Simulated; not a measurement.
**BeRhSe3: one candidate of a structure search**

Where does this trial cell of BeRhSe3 go when cell and atoms are let free?

Computed with an electronic-structure code (DFT PBE, scalar-relativistic, plane waves, PAW, unless a step's input says otherwise).

### Step 1. Starting point

The structure is cubic, space group Pm-3m (No. 221). The conventional cell has a = 4.545 Å, b = 4.545 Å, c = 4.545 Å, α = 90.00°, β = 90.00°, γ = 90.00°. Be (site symmetry m-3m) is surrounded by 12 Se at 3.21 Å. Around Rh (site symmetry m-3m) lie 6 Se at 2.27 Å. Se (site symmetry 4/mmm) is surrounded by 2 Rh at 2.27 Å and 4 Be at 3.21 Å.

Structure file:

```
CELL_PARAMETERS angstrom
4.54534 0.00000 0.00000
0.00000 4.54534 0.00000
0.00000 0.00000 4.54534
ATOMIC_POSITIONS crystal
Be 0.50000 0.50000 0.50000
Rh 0.00000 0.00000 0.00000
Se 0.50000 0.00000 0.00000
Se 0.00000 0.50000 0.00000
Se 0.00000 0.00000 0.50000
```

A structure generator made this guess: species swapped into a database cell of EuHfO3 (Pm-3m, No. 221), with Be on the Eu sites, Rh on the Hf sites and Se on the O sites. Its size is a rough estimate.

### Step 2. The guess as it stands, on a coarse mesh

input.yaml

```yaml
crystal:
  lattice:
    - [4.54533621, 0.0, 0.0]
    - [0.0, 4.54533621, 0.0]
    - [0.0, 0.0, 4.54533621]
  atoms:
    - { symbol: Be, position: [0.5, 0.5, 0.5] }
    - { symbol: Rh, position: [0.0, 0.0, 0.0], spin: 1.0 }
    - { symbol: Se, position: [0.5, 0.0, 0.0] }
    - { symbol: Se, position: [0.0, 0.5, 0.0] }
    - { symbol: Se, position: [0.0, 0.0, 0.5] }
basis:
  ecutwfc: 420
kpoints:
  mp_grid: { grid: [4, 4, 4] }
hamiltonian:
  xc: pbe
scf:
  occupations: { method: gaussian, width: 0.1 }
  lower_state_search: "off"
output:
  forces: true
  stress: true
  eigenvalues: true
  populations: true
magnetization:
  spin_polarized: true
```

The run is started by

```bash
dft run input.yaml --threads 1 --pin off --max-ram 2048MiB --backend cpu --events-out ev --progress --plain --runs-dir out
```

What it wrote, shortened:

```text
[...]
SCF converged after 21 iterations
Magnetization: 0.4207 μB (33.7104 up, 33.2896 down)
Absolute magnetization: 0.4210 μB (∫|ρ↑−ρ↓|, with the PAW one-centre terms)
Spin contamination: 0.0001 ħ² per cell (⟨S²⟩ above its minimum at these occupations)
Per-site moments (μB) at R_I (Å): [(0.03197656569274062, 1.3257906984563017), (0.13328518378160978, 0.9374755933125001), (0.04033467659094902, 0.9374755933125001), (0.040334676590949865, 0.9374755933125001), (0.040334676590948984, 0.9374755933125001)]
Free energy (F): -22897.508795 eV
[...]
E sigma→0 (E₀):  -22897.484015 eV
Entropy (-TS):   -0.049559 eV (-9.912 meV/atom)
Fermi energy:    10.721802 eV
[...]
--- Forces (eV/Å), atoms counted from 1 ---
  atom   1  Be     0.00000000    -0.00000000     0.00000000
  atom   2  Rh    -0.00000000     0.00000000     0.00000000
  atom   3  Se     0.00000000    -0.00000000     0.00000000
  atom   4  Se    -0.00000000     0.00000000    -0.00000000
  atom   5  Se    -0.00000000     0.00000000    -0.00000000
[...]
--- Stress (GPa, compression-positive) ---
       23.800186      -0.000000       0.000000
        0.000000      23.800186       0.000000
        0.000000       0.000000      23.800186
  P = ⅓ Tr σ = 23.8002 GPa (238.002 kbar)
--- Band table (eV; the first three rows and the last of 20) ---
[...]
--- Löwdin populations: 5 sites ---
  site symbol       q [e]    m [muB]
     0     Be      1.0645     0.0212
     1     Rh     16.7273     0.1304
     2     Se     16.2266     0.0829
     3     Se     16.2266     0.0829
     4     Se     16.2266     0.0829
  spilling = 0.007888 (of n_electrons = 67.000000)
```

Run time: 5.4 s. Hardware: 1 thread of Intel Xeon 6975P-C (Granite Rapids), shared host; peak memory 0.44 GiB.

By site:

```csv
atom,moment in the atom's sphere (μB),Löwdin electrons
Be1,0.03,1.06
Rh2,0.13,16.73
Se3,0.04,16.23
Se4,0.04,16.23
Se5,0.04,16.23
```

The Löwdin counts miss 0.53 of the 67 electrons, which the atomic orbitals do not span, so they are no charges.

From the probe: pressure 23.8 GPa, largest force 0.00 eV/Å, gap on this mesh none (metal). A cheap, loose relaxation comes first.

### Step 3. A loose first relaxation

Edit input.yaml of step 2 so:

```diff
@@ -27 +27,6 @@
   spin_polarized: true
+relax:
+  adjacent_minimum: "off"
+  f_tol: 0.04
+  max_steps: 70
+  cell: { stress_tol: 0.4 }
```

The run is started by

```bash
dft run input.yaml --threads 1 --pin off --max-ram 2048MiB --backend cpu --events-out ev --progress --plain --runs-dir out
```

What it wrote:

```text
Warning: RAYON_NUM_THREADS=1 ignored (pool sized by the plan → 1); use --threads N
Engine: dft, x86_64-unknown-linux-gnu
Pseudopotentials: kind: paw
Pseudopotential: Be, paw, valence charge 2, recommended cutoff 420 eV (normal), Be.paw
Pseudopotential: Rh, paw, valence charge 17, recommended cutoff 420 eV (normal), Rh.paw
Pseudopotential: Se, paw, valence charge 16, recommended cutoff 420 eV (normal), Se.paw
Functional definition: PBE
  parameter kappa = 0.804
  parameter beta = 0.06672455060314922
  exchange = pbe_x(kappa = kappa, mu = beta*pi^2/3)
  correlation = pbe_c(beta = beta)
Crystal: 5 atoms, lattice volume = 93.907 Å³
Basis set: ecut = 420 eV, 1839 PW (Γ), exchange–correlation on 64×64×64 points (8 copies of the dense FFT grid, shifted against one another)
Bands: 41, of which v1, the nominal top of the filled ones, is band 34 counted from 1 (33 counted from 0)
Symmetry: 48 space group operations
Space group: Pm-3m (ITA 221), of the structure as read, at distance tolerance 4.5e-5 Å
Magnetic group: BNS 221.92 (UNI 1594), of the structure as read, at distance tolerance 4.5e-5 Å
k-points: 10 of 64
Non-local potential: Be, projectors of the file, l = 0: 2, l = 1: 2, l = 2: 1
Non-local potential: Rh, projectors of the file, l = 0: 3, l = 1: 2, l = 2: 2, l = 3: 1
Non-local potential: Se, projectors of the file, l = 0: 2, l = 1: 2, l = 2: 3, l = 3: 1
PAW form: soft (Blöchl's): semilocal exchange-correlation on the pseudo side does not see the compensation charge
PAW one-centre angular grid: Be, 110 points (default); XC on 64 Gauss nodes
PAW one-centre angular grid: Rh, 590 points (default); XC on 64 Gauss nodes
PAW one-centre angular grid: Se, 590 points (default); XC on 64 Gauss nodes
Initial density: superposition of atomic densities (chi_scale 0.1, normalization cell, long waves kept (reshape's long-wave potential 0.02 eV rms))
Starting moments: Σ|m| = 1 μB on 1 of 5 sites
Initial wavefunctions: pseudopotential atomic-orbital guess
Functional: x = pbe(κ = 0.804, μ = 0.2195149727645171), c = pbe(β = 0.06672455060314922)
SCF iter   1: F=—  HF=-22898.136226 eV  |F-HF|=—  |Δ(HF+E_count)|=         —  Δρ=4.62e-2 (↑4.62e-2 ↓2.46e-2)  dr2=5.25e0  dr2_m=1.75e-1  M=0.743 μB ∫|m|=0.749 μB  β_m=0.30  ethr=3.10e-3  ⟨swp⟩=6.0  Hψ=3032  notcnv=0  defer=1
preconditioner: auto → Kerker (q_TF=auto, 2.579 Å⁻¹)  [metal: Δε(μ)=0.035 eV  Ē_g=9.093 eV  σ=0.100 eV  W_gap=0.19  n_scr=26 (ndim 8)  ℏωp=20.6 eV  f_vac=0.000  D(μ)=7.16/eV (n_scr^D=80)]
spin=Collinear: Kerker preconditioning applied to the charge; magnetization (m = ρ↑ − ρ↓) channel mixes plain (no charge-response kernel on spin).
SCF iter   2: F=—  HF=-22897.529710 eV  |F-HF|=—  |Δ(HF+E_count)|=   6.07e-1  Δρ=1.70e-2 (↑1.70e-2 ↓1.60e-2)  dr2=3.83e-1  dr2_m=1.32e-1  M=0.751 μB ∫|m|=0.761 μB  β_m=0.30  ethr=3.10e-3  ⟨swp⟩=2.0  Hψ=1268  notcnv=0  defer=21
SCF iter   3: F=—  HF=-22897.520971 eV  |F-HF|=—  |Δ(HF+E_count)|=   8.74e-3  Δρ=1.32e-2 (↑1.22e-2 ↓1.32e-2)  dr2=2.48e-1  dr2_m=8.65e-2  M=0.711 μB ∫|m|=0.722 μB  β_m=0.30  ethr=5.72e-4  ⟨swp⟩=1.1  Hψ=825  notcnv=0  defer=25
SCF iter   4: F=—  HF=-22897.495591 eV  |F-HF|=—  |Δ(HF+E_count)|=   2.54e-2  Δρ=8.36e-3 (↑8.36e-3 ↓5.48e-3)  dr2=1.88e-2  dr2_m=3.95e-2  M=0.778 μB ∫|m|=0.791 μB  β_m=0.30  ethr=3.69e-4  ⟨swp⟩=2.0  Hψ=1586  notcnv=0  defer=25
SCF iter   5: F=—  HF=-22897.498686 eV  |F-HF|=—  |Δ(HF+E_count)|=   3.09e-3  Δρ=6.50e-3 (↑5.41e-3 ↓6.50e-3)  dr2=4.96e-3  dr2_m=2.96e-2  M=0.739 μB ∫|m|=0.751 μB  β_m=0.30  ethr=2.80e-5  ⟨swp⟩=1.6  Hψ=957  notcnv=0  defer=23
SCF iter   6: F=—  HF=-22897.501316 eV  |F-HF|=—  |Δ(HF+E_count)|=   2.63e-3  Δρ=4.66e-3 (↑4.66e-3 ↓4.08e-3)  dr2=6.06e-4  dr2_m=1.63e-2  M=0.747 μB ∫|m|=0.761 μB  β_m=0.30  ethr=7.41e-6  ⟨swp⟩=1.8  Hψ=1025  notcnv=0  defer=23
Mixer restart at iter 6: flushing history
spin-set hold released at iteration 6 (site moments contracting): the magnetisation degrees of freedom join the quasi-Newton model from the next iteration; the mixer history was flushed
SCF iter   7: F=—  HF=-22897.503741 eV  |F-HF|=—  |Δ(HF+E_count)|=   2.43e-3  Δρ=3.66e-3 (↑3.52e-3 ↓3.66e-3)  dr2=2.62e-4  dr2_m=1.10e-2  M=0.734 μB ∫|m|=0.748 μB  β_m=0.60  ethr=9.05e-7  ⟨swp⟩=1.6  Hψ=953  notcnv=0  defer=23
SCF iter   8: F=—  HF=-22897.509210 eV  |F-HF|=—  |Δ(HF+E_count)|=   5.47e-3  Δρ=1.89e-3 (↑1.89e-3 ↓7.85e-4)  dr2=1.02e-2  dr2_m=2.94e-4  M=0.706 μB ∫|m|=0.721 μB  β_m=0.51  ethr=3.90e-7  ⟨swp⟩=2.5  Hψ=1585  notcnv=0  defer=23
SCF iter   9: F=—  HF=-22897.508518 eV  |F-HF|=—  |Δ(HF+E_count)|=   6.92e-4  Δρ=4.45e-4 (↑3.36e-4 ↓4.45e-4)  dr2=9.05e-5  dr2_m=1.05e-4  M=0.677 μB ∫|m|=0.691 μB  β_m=0.76  ethr=3.90e-7  ⟨swp⟩=2.3  Hψ=1511  notcnv=0  defer=21
SCF iter  10: F=—  HF=-22897.508637 eV  |F-HF|=—  |Δ(HF+E_count)|=   1.19e-4  Δρ=2.94e-4 (↑2.32e-4 ↓2.94e-4)  dr2=4.35e-5  dr2_m=5.33e-5  M=0.656 μB ∫|m|=0.670 μB  β_m=0.88  ethr=1.35e-7  ⟨swp⟩=2.0  Hψ=1287  notcnv=0  defer=21
SCF iter  11: F=—  HF=-22897.508636 eV  |F-HF|=—  |Δ(HF+E_count)|=   7.69e-7  Δρ=1.56e-4 (↑1.56e-4 ↓1.53e-4)  dr2=1.89e-6  dr2_m=2.02e-5  M=0.618 μB ∫|m|=0.631 μB  β_m=0.94  ethr=6.49e-8  ⟨swp⟩=2.0  Hψ=1286  notcnv=0  defer=21
SCF iter  12: F=—  HF=-22897.508737 eV  |F-HF|=—  |Δ(HF+E_count)|=   1.01e-4  Δρ=7.55e-5 (↑7.55e-5 ↓7.23e-5)  dr2=6.97e-7  dr2_m=4.55e-6  M=0.547 μB ∫|m|=0.558 μB  β_m=0.97  ethr=2.82e-9  ⟨swp⟩=3.0  Hψ=1759  notcnv=0  defer=21
SCF iter  13: F=—  HF=-22897.508763 eV  |F-HF|=—  |Δ(HF+E_count)|=   2.62e-5  Δρ=5.35e-5 (↑5.35e-5 ↓4.47e-5)  dr2=1.23e-6  dr2_m=1.90e-6  M=0.504 μB ∫|m|=0.514 μB  β_m=0.97  ethr=1.04e-9  ⟨swp⟩=3.0  Hψ=1884  notcnv=0  defer=21
SCF iter  14: F=—  HF=-22897.508774 eV  |F-HF|=—  |Δ(HF+E_count)|=   1.05e-5  Δρ=3.92e-5 (↑3.65e-5 ↓3.92e-5)  dr2=2.24e-7  dr2_m=1.19e-6  M=0.488 μB ∫|m|=0.498 μB  β_m=0.99  ethr=1.04e-9  ⟨swp⟩=2.1  Hψ=1510  notcnv=0  defer=21
SCF iter  15: F=—  HF=-22897.508789 eV  |F-HF|=—  |Δ(HF+E_count)|=   1.48e-5  Δρ=2.09e-5 (↑2.09e-5 ↓1.88e-5)  dr2=3.73e-8  dr2_m=3.34e-7  M=0.459 μB ∫|m|=0.469 μB  β_m=0.99  ethr=1.49e-10  ⟨swp⟩=9.9  Hψ=4036  notcnv=0
iter 16 did not close the SCF: its close was put off for a magnetic moment that had not settled (scf_convergence_deferred on its scf_iter line)
SCF iter  16: F=-22897.508794 eV  HF=-22897.508794 eV  |F-HF|=5.80e-8  |Δ(HF+E_count)|=   5.38e-6  Δρ=9.80e-6 (↑6.88e-6 ↓9.80e-6)  dr2=4.83e-8  dr2_m=5.38e-8  M=0.437 μB ∫|m|=0.446 μB  β_m=1.00  ethr=5.57e-11  ⟨swp⟩=6.2  Hψ=3467  notcnv=0
iter 17 did not close the SCF: its close was put off for a magnetic moment that had not settled (scf_convergence_deferred on its scf_iter line)
SCF iter  17: F=-22897.508795 eV  HF=-22897.508795 eV  |F-HF|=1.13e-8  |Δ(HF+E_count)|=   7.91e-7  Δρ=4.10e-6 (↑4.10e-6 ↓2.01e-6)  dr2=1.94e-8  dr2_m=5.55e-9  M=0.426 μB ∫|m|=0.434 μB  β_m=1.00  ethr=5.57e-11  ⟨swp⟩=2.9  Hψ=3363  notcnv=0
iter 18 did not close the SCF: its close was put off for a magnetic moment that had not settled (scf_convergence_deferred on its scf_iter line)
SCF iter  18: F=-22897.508795 eV  HF=-22897.508795 eV  |F-HF|=6.84e-10  |Δ(HF+E_count)|=   5.74e-8  Δρ=1.82e-6 (↑1.66e-6 ↓1.82e-6)  dr2=1.30e-9  dr2_m=2.21e-9  M=0.421 μB ∫|m|=0.430 μB  β_m=1.00  ethr=2.89e-11  ⟨swp⟩=2.2  Hψ=2872  notcnv=0
iter 19 did not close the SCF: its close was put off for a magnetic moment that had not settled (scf_convergence_deferred on its scf_iter line)
SCF iter  19: F=-22897.508795 eV  HF=-22897.508795 eV  |F-HF|=7.97e-10  |Δ(HF+E_count)|=   8.39e-9  Δρ=1.02e-6 (↑1.02e-6 ↓8.13e-7)  dr2=7.37e-10  dr2_m=6.43e-10  M=0.419 μB ∫|m|=0.428 μB  β_m=1.00  ethr=1.94e-12  ⟨swp⟩=1.2  Hψ=2631  notcnv=0
iter 20 did not close the SCF: its close was put off for a magnetic moment that had not settled (scf_convergence_deferred on its scf_iter line)
SCF iter  20: F=-22897.508795 eV  HF=-22897.508795 eV  |F-HF|=2.73e-10  |Δ(HF+E_count)|=   7.77e-9  Δρ=4.21e-7 (↑4.21e-7 ↓4.17e-7)  dr2=1.58e-11  dr2_m=1.48e-10  M=0.420 μB ∫|m|=0.428 μB  β_m=1.00  ethr=1.10e-12  ⟨swp⟩=1.0  Hψ=2395  notcnv=0
SCF iter  21: F=-22897.508795 eV  HF=-22897.508795 eV  |F-HF|=2.91e-11  |Δ(HF+E_count)|=   3.31e-9  Δρ=1.30e-7 (↑1.30e-7 ↓1.16e-7)  dr2=4.95e-12  dr2_m=1.20e-11  M=0.421 μB ∫|m|=0.429 μB  ethr=1.00e-12  ⟨swp⟩=1.0  Hψ=2420  notcnv=0
SCF 1 converged in 21 iterations: F = -22897.508795 eV  dr2 = 4.95e-12
relax step   1: F+E_penalty+E_count = -22897.50879499 eV  Δ(F+E_penalty+E_count) = +0.000e0 eV  max|allowed force component| = 9.537e-29 eV/Å  Δτ_max = 0.0000 Å  P = +23.800 GPa  Ω = 93.907 Å³  (21 SCF iters, dr2 threshold 1.00e-7 eV, accepted)
[... 31 lines left out ...]
relax step   2: F+E_penalty+E_count = -22898.74612299 eV  Δ(F+E_penalty+E_count) = -1.237e0 eV  max|allowed force component| = 1.607e-30 eV/Å  Δτ_max = 0.0000 Å  P = +5.766 GPa  Ω = 108.321 Å³  energy of the carried Pulay correction = -3.360e-3 eV  (16 SCF iters, dr2 threshold 5.00e-7 eV, accepted)
[... 26 lines left out ...]
relax step   3: F+E_penalty+E_count = -22898.86771346 eV  Δ(F+E_penalty+E_count) = -1.216e-1 eV  max|allowed force component| = 1.795e-30 eV/Å  Δτ_max = 0.0000 Å  P = +1.470 GPa  Ω = 113.902 Å³  energy of the carried Pulay correction = -4.537e-3 eV  (13 SCF iters, dr2 threshold 5.00e-7 eV, accepted)
[... 25 lines left out ...]
relax step   4: F+E_penalty+E_count = -22898.87723114 eV  Δ(F+E_penalty+E_count) = -9.518e-3 eV  max|allowed force component| = 1.428e-30 eV/Å  Δτ_max = 0.0000 Å  P = -0.239 GPa  Ω = 116.597 Å³  energy of the carried Pulay correction = -5.083e-3 eV  (12 SCF iters, dr2 threshold 5.00e-7 eV, accepted)
[... 15 lines left out ...]
relax step   5: F+E_penalty+E_count = -22898.88430563 eV  Δ(F+E_penalty+E_count) = -7.074e-3 eV  max|allowed force component| = 1.021e-30 eV/Å  Δτ_max = 0.0000 Å  P = -0.152 GPa  Ω = 116.597 Å³  stress off target by 1.52e-1 GPa  SCF on the basis re-selected at this cell (its energy is not comparable with the rows above)  (8 SCF iters)
basis re-selected at this cell: Δ(F+E_penalty+E_count) = -7.074e-3 eV, ΔP = +0.087 GPa vs the last step (what re-selecting the basis moved, of the pressure what is left beyond the Pulay correction that the steps carried, after the strain that the cell walked since its last selection, with what the two solves' SCF thresholds leave and, on support functions, any second-order correction that the steps lacked; it is no measure of the basis error at this ecutwfc). The dense FFT grid was sized anew with the basis: this SCF ran on 36×36×36 points, the steps before it on 32×32×32, so part of this shift can come from that change (see relax.cell in the input reference). This SCF's stress stands 1.52e-1 GPa from its target on what of the cell is left free (relax.cell.stress_tol is 4.00e-1 GPa) and its largest allowed force component is 1.02e-30 eV/Å (relax.f_tol is 4.00e-2 eV/Å): within both
SCF converged after 8 iterations
Magnetization: -0.0003 μB (33.4998 up, 33.5002 down)
Absolute magnetization: 0.0003 μB (∫|ρ↑−ρ↓|, with the PAW one-centre terms)
Spin contamination: 0.0000 ħ² per cell (⟨S²⟩ above its minimum at these occupations)
Per-site moments (μB) at R_I (Å): [(-1.6233633332007693e-5, 1.424968815118415), (-8.161688276869633e-5, 1.007605112149591), (-4.2819486390649095e-5, 1.007605112149591), (-4.281948639071085e-5, 1.007605112149591), (-4.2819486390757746e-5, 1.007605112149591)]
Free energy (F): -22898.884306 eV
Harris-Foulkes:  -22898.884306 eV  (|F-HF|=2.51e-10)
Internal energy: -22898.838203 eV  (E = F + TS)
E sigma→0 (E₀):  -22898.861254 eV
Entropy (-TS):   -0.046103 eV (-9.221 meV/atom)
Fermi energy:    7.464861 eV
--- Per-component energies (eV) ---
  E_band       = -1497.496561
  E_kinetic    = 938.064519
  E_local      = -11698.609019  (includes V_loc(G=0)·N_el)
  E_nonlocal   = -1422.315637
  E_hartree    = 5445.708718
  E_xc         = -547.278620
  E_vxc        = -584.763305  (∫ρ·V_xc dr)
  E_paw        = -9383.276726  (= ΣΔE_a)
  E_vpaw       = 378.707771  (= ΣTr[D̂ρ^β])
  E_aug_tail   = -0.000908  (compensation charges beyond the density's cutoff)
  E_ewald      = -6231.130530
  E_smearing   = -0.046103  (= −TS)
  E_closure    = 0.000000  (closes the sum)
  Σ components = -22898.884306   (vs F -22898.884306, Δ=0.00e0)
--- Forces (eV/Å), atoms counted from 1 ---
  atom   1  Be     0.00000000    -0.00000000     0.00000000
  atom   2  Rh    -0.00000000     0.00000000    -0.00000000
  atom   3  Se    -0.00000000     0.00000000    -0.00000000
  atom   4  Se     0.00000000    -0.00000000    -0.00000000
  atom   5  Se     0.00000000    -0.00000000     0.00000000
  max |Σ_I F_I| component: 4.85e-31 eV/Å
--- Stress (GPa, compression-positive) ---
       -0.152000      -0.000000       0.000000
       -0.000000      -0.152000      -0.000000
        0.000000      -0.000000      -0.152000
  P = ⅓ Tr σ = -0.1520 GPa (-1.520 kbar)
--- Band table (eV; the first three rows and the last of 20) ---
  k-point 0 ↑: bands = ["-70.9791", "-40.1564", "-40.1560", "-40.1560", "-40.1375", "-40.1375", "-40.1375", "-40.1341", "-40.1341", "-40.1341", "-40.1085", "-40.1085", "-40.1081", "-40.1081", "-40.1081", "-40.1070", "-38.9229", "-38.9229", "-38.9229", "-6.3209", "-4.7473", "-4.7473", "3.4538", "3.4538", "3.4538", "5.0387", "5.0387", "5.0387", "6.2183", "6.2183", "6.2447", "6.6775", "6.6775", "6.6775", "7.2663", "7.2663", "7.2663", "11.9095", "11.9095", "11.9095", "12.0740"]
[... 3 lines left out ...]
--- Relaxed structure (4 steps of the walk, 4 accepted, 1 SCFs on fresh bases) ---
  F+E_penalty+E_count = -22898.88430563 eV   max|allowed force component| = 1.021e-30 eV/Å   (the final SCF, on the basis selected at the relaxed cell)
  cell:  # Å, volume = 116.5975 Å³
    - [4.885358119513168, -1.1716073828355682e-33, -1.283953296258157e-34]
    - [-1.4444474582904267e-34, 4.885358119513168, 1.2839532962581572e-34]
    - [-3.8518598887744713e-34, -1.2839532962581572e-34, 4.885358119513168]
  atoms:
    - { symbol: Be, position: [0.5, 0.5, 0.5] }
    - { symbol: Rh, position: [-9.039266532099029e-35, 2.2598166330284292e-34, 5.649541582569762e-35] }
    - { symbol: Se, position: [0.5, 1.1299083165143132e-34, -1.6948624747714568e-34] }
    - { symbol: Se, position: [-1.8417505559183208e-33, 0.5, 5.649541582571688e-35] }
    - { symbol: Se, position: [-2.5987891279828836e-34, 1.129908316514379e-34, 0.5] }
--- Löwdin populations: 5 sites ---
  site symbol       q [e]    m [muB]
     0     Be      1.1527    -0.0000
     1     Rh     16.6785    -0.0001
     2     Se     16.2582    -0.0001
     3     Se     16.2582    -0.0001
     4     Se     16.2582    -0.0001
  spilling = 0.005882 (of n_electrons = 67.000000)
```

Run time: 26 s. Hardware: 1 thread of Intel Xeon 6975P-C (Granite Rapids), shared host; peak memory 0.51 GiB.

The steps of the relaxation:

| step | E - E(step 1) (eV/cell) | largest force component (eV/Å) | pressure (GPa) | volume (Å³) |
| --- | --- | --- | --- | --- |
| 1 | 0.0000 | 0.0000 | 23.80 | 93.91 |
| 2 | -1.2373 | 0.0000 | 5.77 | 108.32 |
| 3 | -1.3589 | 0.0000 | 1.47 | 113.90 |
| 4 | -1.3684 | 0.0000 | -0.24 | 116.60 |
| 5 | -1.3755 | 0.0000 | -0.15 | 116.60 |

Step 1 is the start. Step 5 repeats the geometry before it on a plane-wave basis chosen anew for that cell, so its energy need not be comparable with the rows above.

|  | before | after | change |
| --- | --- | --- | --- |
| a (Å) | 4.545 | 4.885 | +7.5 % |
| b (Å) | 4.545 | 4.885 | +7.5 % |
| c (Å) | 4.545 | 4.885 | +7.5 % |
| volume (Å³/atom) | 18.78 | 23.32 | +24.2 % |
| shortest distance (Å) | 2.273 | 2.443 | +7.5 % |
| space group (0.01 Å) | Pm-3m | Pm-3m | same |

Forces and stress were held to the start's 48 operations: a distortion of lower symmetry was not tested.

By site:

```csv
atom,Löwdin electrons
Be1,1.15
Rh2,16.68
Se3,16.26
Se4,16.26
Se5,16.26
```

The Löwdin counts miss 0.39 of the 67 electrons, which the atomic orbitals do not span, so they are no charges.

(Continued in part 2 of 2.)
